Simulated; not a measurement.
**RbScS2: response to strain**

RbScS2 is deformed so: equal xx and yy strain of +2 %. What stress and forces result, by LAPW, PAW and all-electron datasets made for the crystal?

Computed with an electronic-structure code (DFT PBEsol, scalar-relativistic, unless a step's input says otherwise).

### Step 1. The structure to begin with

Symmetry: R-3m, No. 166, trigonal system. Conventional cell: a = 3.830 Å, b = 3.830 Å, c = 22.656 Å, α = 90.00°, β = 90.00°, γ = 120.00°. Rb (site symmetry -3m) has 6 S at 3.25 Å in its first shell of neighbours. Sc (site symmetry -3m) is surrounded by 6 S at 2.61 Å. S (site symmetry 3m) has 3 Sc at 2.61 Å and 3 Rb at 3.25 Å in its first shell of neighbours.

Coordinates:

```
CELL_PARAMETERS angstrom
1.91495 1.10560 7.55200
-1.91495 1.10560 7.55200
0.00000 -2.21119 7.55200
ATOMIC_POSITIONS crystal
Rb 0.00000 0.00000 0.00000
Sc 0.50000 0.50000 0.50000
S 0.22811 0.22811 0.22811
S 0.77189 0.77189 0.77189
```

Atoms are numbered in the order of the input: Rb1, Sc2, S3, S4.

### Step 2. After the deformation

Space group R-3m before, R-3m after.

### Step 3. Full-potential LAPW

The input, input.yaml:

```yaml
crystal:
  lattice:
    - [1.9532488468, 1.1277087474, 7.552]
    - [-1.9532488468, 1.1277087474, 7.552]
    - [0.0, -2.255417495, 7.552]
  atoms:
    - { symbol: Rb, position: [0.0, 0.0, 0.0] }
    - { symbol: Sc, position: [0.5, 0.5, 0.5] }
    - { symbol: S, position: [0.22811, 0.22811, 0.22811] }
    - { symbol: S, position: [0.77189, 0.77189, 0.77189] }
kpoints:
  mp_grid: { grid: [9, 9, 9] }
  band_path:
    path:
      - [0.0, 0.0, 0.0]
      - [0.5, 0.5, 0.5]
      - [0.8184678622, 0.1815321378, 0.5]
      - [0.5, -0.1815321378, 0.1815321378]
      - [0.5, 0.0, 0.0]
      - [0.0, 0.0, 0.0]
      - [0.3407660689, -0.3407660689, 0.0]
      - [0.6592339311, 0.0, 0.3407660689]
      - [0.5, 0.0, 0.5]
    npoints: 5
scf:
  occupations: { method: fermi_dirac, width: 0.01 }
hamiltonian:
  xc: pbesol
  pseudopotentials: { kind: all_electron, lapw: { basis_error: 0.0005 } }
output:
  forces: true
  stress: true
  eigenvalues: true
```

Started as:

```console
$ dft run input.yaml --threads 1 --pin off --max-ram 4096MiB --backend cpu --events-out ev --progress --plain --runs-dir out
```

The log of the run (excerpt; [...] marks lines left out):

```text
LAPW: plane waves up to 7.664 Å⁻¹, error target 5.0e-4 eV per atom; small_component_spin mean_spin; S in spheres of 1.202 Å, 14 of its electrons in bands, Dirac shells []; Sc in spheres of 1.449 Å, 11 of its electrons in bands, Dirac shells []; Rb in spheres of 1.449 Å, 27 of its [...]
Pseudopotentials: kind: all_electron
Pseudopotential: Rb, LAPW, valence charge 27, Koelling and Harmon's equation, gaussian nucleus
Pseudopotential: Sc, LAPW, valence charge 11, Koelling and Harmon's equation, gaussian nucleus
Pseudopotential: S, LAPW, valence charge 14, Koelling and Harmon's equation, gaussian nucleus
Functional definition: PBEsol
[...]
Crystal: 4 atoms, lattice volume = 99.809 Å³
Basis set: ecut = 223.8030182299406 eV, 769 PW (Γ), FFT grids on a1−a3, a2−a3, a3, exchange–correlation at level 2
Bands: 40, of which v1, the nominal top of the filled ones, is band 33 counted from 1 (32 counted from 0)
Symmetry: 12 space group operations
Space group: R-3m (ITA 166), of the structure as read, at distance tolerance 4.6e-5 Å
k-points: 85 of 729
[...]
SCF iter   1: F=—  HF=-123542.585504 eV  |F-HF|=—  |Δ(HF+E_count)|=         —  Δρ=3.66e-2  dr2=2.80e0  ethr=4.24e-3  ⟨swp⟩=2.0  Hψ=21993  notcnv=0
[...]
the basis was enlarged: its passes take 2.9 MiB over the memory plan, 1 of 1 planned eigensolver slots
[...]
SCF iter  10: F=-123541.469923 eV  HF=-123541.469923 eV  |F-HF|=2.63e-9  |Δ(HF+E_count)|=   9.92e-8  Δρ=2.71e-6  dr2=1.58e-8  ethr=4.42e-10  ⟨swp⟩=3.0  Hψ=10633  notcnv=0
[...]
NSCF: frozen V_eff on 41 k-points
SCF converged after 10 iterations
Free energy (F): -123541.469923 eV
[...]
E sigma→0 (E₀):  -123541.469923 eV
Fermi energy:    7.711884 eV
[...]
--- Forces (eV/Å), atoms counted from 1 ---
  atom   1  Rb    -0.00000000     0.00000000     0.00000000
  atom   2  Sc    -0.00000000     0.00000000     0.00000000
  atom   3  S      0.00000000     0.00000000    -0.24521511
  atom   4  S      0.00000000    -0.00000000     0.24521511
[...]
--- Stress (GPa, compression-positive) ---
       -3.477945       0.000000       0.000000
        0.000000      -3.477945      -0.000000
        0.000000      -0.000000      -2.531694
  P = ⅓ Tr σ = -3.1625 GPa (-31.625 kbar)
--- Band table (eV; the first three rows and the last of 85) ---
[...]
```

Run time: 83 s. Hardware: 1 thread of Arm Neoverse V2, shared host; peak memory 0.76 GiB.

In short: pressure -3.16 GPa; gap 1.74 eV, indirect from Γ to F; largest force 0.245 eV/Å.

### Step 4. Frozen-core PAW

The input, input.yaml:

```yaml
crystal:
  lattice:
    - [1.9532488468, 1.1277087474, 7.552]
    - [-1.9532488468, 1.1277087474, 7.552]
    - [0.0, -2.255417495, 7.552]
  atoms:
    - { symbol: Rb, position: [0.0, 0.0, 0.0] }
    - { symbol: Sc, position: [0.5, 0.5, 0.5] }
    - { symbol: S, position: [0.22811, 0.22811, 0.22811] }
    - { symbol: S, position: [0.77189, 0.77189, 0.77189] }
kpoints:
  mp_grid: { grid: [9, 9, 9] }
scf:
  occupations: { method: fermi_dirac, width: 0.01 }
hamiltonian:
  xc: pbesol
  pseudopotentials: { kind: paw }
output:
  forces: true
  stress: true
  eigenvalues: true
  efg: { contact_densities: true }
  write_density: true
  write_potential: true
  elf: true
  volumetric_format: npy
```

Started as:

```console
$ dft run input.yaml --threads 1 --pin off --max-ram 4096MiB --backend cpu --events-out ev --progress --plain --runs-dir out
```

The log of the run:

```text
basis.fft_grid_basis auto: the FFT boxes are laid along the combinations [[1, -1, 0], [0, 1, 0], [0, -1, 1]] of the cell's own vectors, 3.906, 7.882 and 3.906 Å long. The dense box has 27×54×27 points. Along the cell's own vectors, as sized, it would have 54×54×54, 4.00 times as many. Of the 12 symmetry operations that the crystal satisfies within crystal.symmetry.tolerance (time reversal apart; of a slab, those that keep its plane) the dense box along the cell's own vectors carries 12, and the one as laid loses 8 of those. basis.fft_grid_basis: typed keeps the cell's own vectors: state it where this run's energies or levels are differenced outside the engine with another run's, or held beside a run that keeps those vectors. Those combinations have planes normal to reciprocal vector 3, as the cell's own vectors have. Each planar average written beside output.write_density, output.write_potential has a row for each plane of the box: 27. The volumetric files lie along those combinations, not along the cell's own vectors: a cube or XSF file states them, and fields.json those of NumPy files.
Rb: output.efg is read without spin–orbit coupling, which moves field gradients at and beside such atoms by some per cent and up to a factor of two; PAW files take it under magnetization.noncollinear and magnetization.spin_orbit
Engine: dft
Pseudopotentials: kind: paw
Pseudopotential: Rb, paw, valence charge 9, recommended cutoff 420 eV (normal)
Pseudopotential: Sc, paw, valence charge 11, recommended cutoff 420 eV (normal)
Pseudopotential: S, paw, valence charge 6, recommended cutoff 420 eV (normal)
[... 1 set-up line as earlier in the session ...]
  exchange = pbesol_x
  correlation = pbesol_c
Crystal: 4 atoms, lattice volume = 99.809 Å³
Basis set: ecut = 420 eV, 1975 PW (Γ), FFT grids on a1−a2, a2, −a2+a3, exchange–correlation on 54×108×54 points (8 copies of the dense FFT grid, shifted against one another)
Bands: 20, of which v1, the nominal top of the filled ones, is band 16 counted from 1 (15 counted from 0)
[... 2 set-up lines as earlier in the session ...]
k-points: 85 of 729
Non-local potential: Rb, projectors of the file, l = 0: 3, l = 1: 2, l = 2: 2
Non-local potential: Sc, projectors of the file, l = 0: 3, l = 1: 2, l = 2: 3, l = 3: 1
Non-local potential: S, projectors of the file, l = 0: 2, l = 1: 2, l = 2: 2
PAW form: soft (Blöchl's): semilocal exchange-correlation on the pseudo side does not see the compensation charge
PAW frozen core: Rb, regenerated for the run's functional, and the local potential with it (the file was generated under x = pbe(κ = 0.804, μ = 0.2195149727645171), c = pbe(β = 0.06672455060314922))
PAW frozen core: Sc, regenerated for the run's functional, and the local potential with it (the file was generated under x = pbe(κ = 0.804, μ = 0.2195149727645171), c = pbe(β = 0.06672455060314922))
PAW frozen core: S, regenerated for the run's functional, and the local potential with it (the file was generated under x = pbe(κ = 0.804, μ = 0.2195149727645171), c = pbe(β = 0.06672455060314922))
PAW one-centre angular grid: Rb, 110 points (default); XC on 64 Gauss nodes
PAW one-centre angular grid: Sc, 590 points (default); XC on 64 Gauss nodes
PAW one-centre angular grid: S, 110 points (default); XC on 64 Gauss nodes
Initial density: superposition of atomic densities (neutral atoms: chi_scale 0, normalization atom), corrected by the library's trained network
Initial wavefunctions: pseudopotential atomic-orbital guess
Functional: x = pbesol(κ = 0.804, μ = 0.12345679012345678), c = pbesol(β = 0.046)
SCF iter   1: F=—  HF=-7105.192644 eV  |F-HF|=—  |Δ(HF+E_count)|=         —  Δρ=4.19e-3  dr2=3.14e-2  ethr=1.77e-3  ⟨swp⟩=6.3  Hψ=9285  notcnv=0
preconditioner: auto → Resta (q_TF=auto, 2.257 Å⁻¹)  ε∞=4.9  [insulator: Δε(μ)=1.674 eV  Ē_g=8.837 eV  σ=0.010 eV  W_gap=1.00  n_scr=22 (ndim 8)  ℏωp=17.4 eV  f_vac=0.018  D(μ)=0.00/eV (n_scr^D=0)  ε∞_Penn≈4.9]
SCF iter   2: F=—  HF=-7105.185182 eV  |F-HF|=—  |Δ(HF+E_count)|=   7.46e-3  Δρ=1.73e-3  dr2=3.95e-3  ethr=9.82e-5  ⟨swp⟩=2.2  Hψ=3187  notcnv=0
SCF iter   3: F=—  HF=-7105.184412 eV  |F-HF|=—  |Δ(HF+E_count)|=   7.69e-4  Δρ=6.89e-4  dr2=6.91e-4  ethr=1.23e-5  ⟨swp⟩=2.3  Hψ=3333  notcnv=0
SCF iter   4: F=—  HF=-7105.184377 eV  |F-HF|=—  |Δ(HF+E_count)|=   3.55e-5  Δρ=2.26e-4  dr2=5.14e-5  ethr=2.16e-6  ⟨swp⟩=2.0  Hψ=2238  notcnv=0
SCF iter   5: F=—  HF=-7105.184420 eV  |F-HF|=—  |Δ(HF+E_count)|=   4.32e-5  Δρ=3.62e-5  dr2=1.68e-6  ethr=1.61e-7  ⟨swp⟩=2.1  Hψ=2436  notcnv=0
SCF iter   6: F=—  HF=-7105.184423 eV  |F-HF|=—  |Δ(HF+E_count)|=   2.71e-6  Δρ=7.47e-6  dr2=1.06e-7  ethr=5.25e-9  ⟨swp⟩=2.0  Hψ=2625  notcnv=0
SCF iter   7: F=-7105.184423 eV  HF=-7105.184423 eV  |F-HF|=3.42e-9  |Δ(HF+E_count)|=   8.98e-8  Δρ=1.67e-6  dr2=4.15e-9  ethr=3.13e-10  ⟨swp⟩=10.1  Hψ=12157  notcnv=0
SCF 1 converged in 7 iterations: F = -7105.184423 eV  dr2 = 4.15e-9
SCF converged after 7 iterations
Free energy (F): -7105.184423 eV
Harris-Foulkes:  -7105.184423 eV  (|F-HF|=3.42e-9)
Internal energy: -7105.184423 eV  (E = F + TS)
E sigma→0 (E₀):  -7105.184423 eV
Fermi energy:    6.751231 eV
--- Per-component energies (eV) ---
  E_band       = -253.508777
  E_kinetic    = 666.969692
  E_local      = -1801.607428  (includes V_loc(G=0)·N_el)
  E_nonlocal   = 312.148407
  E_hartree    = 586.519987
  E_xc         = -426.763678
  E_vxc        = -442.110494  (∫ρ·V_xc dr)
  E_paw        = -4668.290092  (= ΣΔE_a)
  E_vpaw       = -161.948946  (= ΣTr[D̂ρ^β])
  E_aug_tail   = 0.000011  (compensation charges beyond the density's cutoff)
  E_ewald      = -1774.537917
  E_core_change = 0.376594  (= ΣΔE_core)
  E_smearing   = -0.000000  (= −TS)
  E_closure    = -0.000000  (closes the sum)
  Σ components = -7105.184423   (vs F -7105.184423, Δ=0.00e0)
--- Forces (eV/Å), atoms counted from 1 ---
  atom   1  Rb     0.00000000     0.00000000    -0.00000000
  atom   2  Sc     0.00000000     0.00000000     0.00000000
  atom   3  S      0.00000000     0.00000000    -0.24605181
  atom   4  S      0.00000000    -0.00000000     0.24605181
  max |Σ_I F_I| component: 0.00e0 eV/Å
--- Stress (GPa, compression-positive) ---
       -3.481233       0.000000       0.000000
        0.000000      -3.481233      -0.000000
        0.000000      -0.000000      -2.533412
  P = ⅓ Tr σ = -3.1653 GPa (-31.653 kbar)
--- PAW observables at the nuclei: V_zz in 10²¹ V/m², potentials from the cell's mean, atoms counted from 1 ---
  atom   1  Rb V_zz =    -7.642375   η = 0.0000   by run symmetry: allowed
            electrostatic potential = -5305.876708 V   contact ρ = 361344.998264 e/Å³
  atom   2  Sc V_zz =    +0.741795   η = 0.0000   by run symmetry: allowed
            electrostatic potential = -2365.687944 V   contact ρ = 48426.622904 e/Å³
  atom   3  S  V_zz =    -0.693091   η = 0.0000   by run symmetry: allowed
            electrostatic potential = -1633.308581 V   contact ρ = 19698.603857 e/Å³
  atom   4  S  V_zz =    -0.693091   η = 0.0000   by run symmetry: allowed
            electrostatic potential = -1633.308581 V   contact ρ = 19698.603857 e/Å³
--- Band table (eV; the first three rows and the last of 85) ---
  k-point 0: bands = ["-43.0319", "-21.7405", "-21.6729", "-21.6729", "-20.2281", "-5.8651", "-5.5432", "-4.0736", "-4.0736", "-3.6616", "2.6804", "4.1896", "4.1896", "5.6221", "5.8745", "5.8745", "8.2801", "8.2801", "8.4599", "9.2607"]
  k-point 1: bands = ["-43.0315", "-21.7391", "-21.6804", "-21.6745", "-20.2192", "-5.8080", "-5.4878", "-4.1544", "-4.0949", "-3.7049", "2.8232", "4.0122", "4.2197", "5.2870", "5.6354", "5.6884", "8.2804", "8.4804", "8.6285", "9.5794"]
  k-point 2: bands = ["-43.0302", "-21.7353", "-21.6995", "-21.6788", "-20.1965", "-5.6492", "-5.3688", "-4.3247", "-4.1482", "-3.8140", "3.1233", "3.6520", "4.2957", "4.3258", "5.3174", "5.5212", "8.1551", "8.8316", "8.9857", "9.6157"]
  k-point 84: bands = ["-43.0315", "-21.7392", "-21.6804", "-21.6745", "-20.2190", "-6.0565", "-5.0402", "-4.1224", "-4.0950", "-3.9778", "3.2207", "3.8356", "4.2465", "5.1193", "5.3369", "5.6311", "8.2496", "8.4830", "8.8891", "9.7094"]
```

Wall time 15 s (1 thread of Arm Neoverse V2, shared host); peak memory 0.49 GiB.

Result: pressure -3.17 GPa; gap on the k mesh 1.76 eV (an odd mesh misses the zone boundary); largest force 0.246 eV/Å; Vzz Rb1 -7.64 (η = 0.00), Sc2 0.74 (η = 0.00), S3 -0.69 (η = 0.00) (10²¹ V/m²).

The fields are shown in the conventional cell of this run's space group, carried over from its grid by interpolation.

Density in a lattice plane of the grid's cell (edges 3.91 and 22.66 Å, at 0.000 of the third edge), which holds Rb and Sc and S.

Values in e/Å³, 12 rows by 6 columns:
```
0.03 0.05 0.15 0.26 0.15 0.05
0.17 0.13 0.12 0.18 0.12 0.13
1.13 0.82 0.16 0.05 0.16 0.82
0.02 0.03 0.16 0.34 0.16 0.03
0.03 0.06 0.15 0.24 0.15 0.06
7.32 2.61 0.13 0.11 0.13 2.61
0.03 0.06 0.15 0.24 0.15 0.06
0.02 0.03 0.16 0.34 0.16 0.03
1.13 0.82 0.16 0.05 0.16 0.82
0.17 0.13 0.12 0.18 0.12 0.13
0.03 0.05 0.15 0.26 0.15 0.05
0.86 1.78 0.17 0.02 0.17 1.78
```
Columns run along the first of these edges and rows up along the second, over one cell in 6 and 12 even steps from the bottom left corner. Atoms in the plane (fractional): Rb at (0.00, 0.00), Sc at (0.00, 0.50), S at (0.00, 0.23), S at (0.00, 0.77).

ELF in the same plane.

Ten even steps from ' ' (0.00) to '@' (0.86):
```
##--  --  --
  ..%%@@%%..
............
%%@@++  ++@@
%%@@**  **@@
**....--....
    --**--  
  ..--==--..
  ..##%%##..
  %%  ..  %%
  ..##%%##..
  ..--==--..
    --**--  
**....--....
%%@@**  **@@
%%@@++  ++@@
............
  ..%%@@%%..
##--  --  --
  @@++  ++@@
```
Columns run along the first of these edges and rows up along the second, over one cell in 6 and 20 even steps from the bottom left corner. Atoms in the plane (fractional): Rb at (0.00, 0.00), Sc at (0.00, 0.50), S at (0.00, 0.23), S at (0.00, 0.77).

Both are smooth fields of the valence electrons: close to the nuclei they are not physical.

The highest ELF values outside the cores: 0.90 beside S, off the lines to its neighbours, 0.9 Å from S; 0.90 in the shell around S, 0.8 Å from S.

(Part 1 of 2 ends here.)
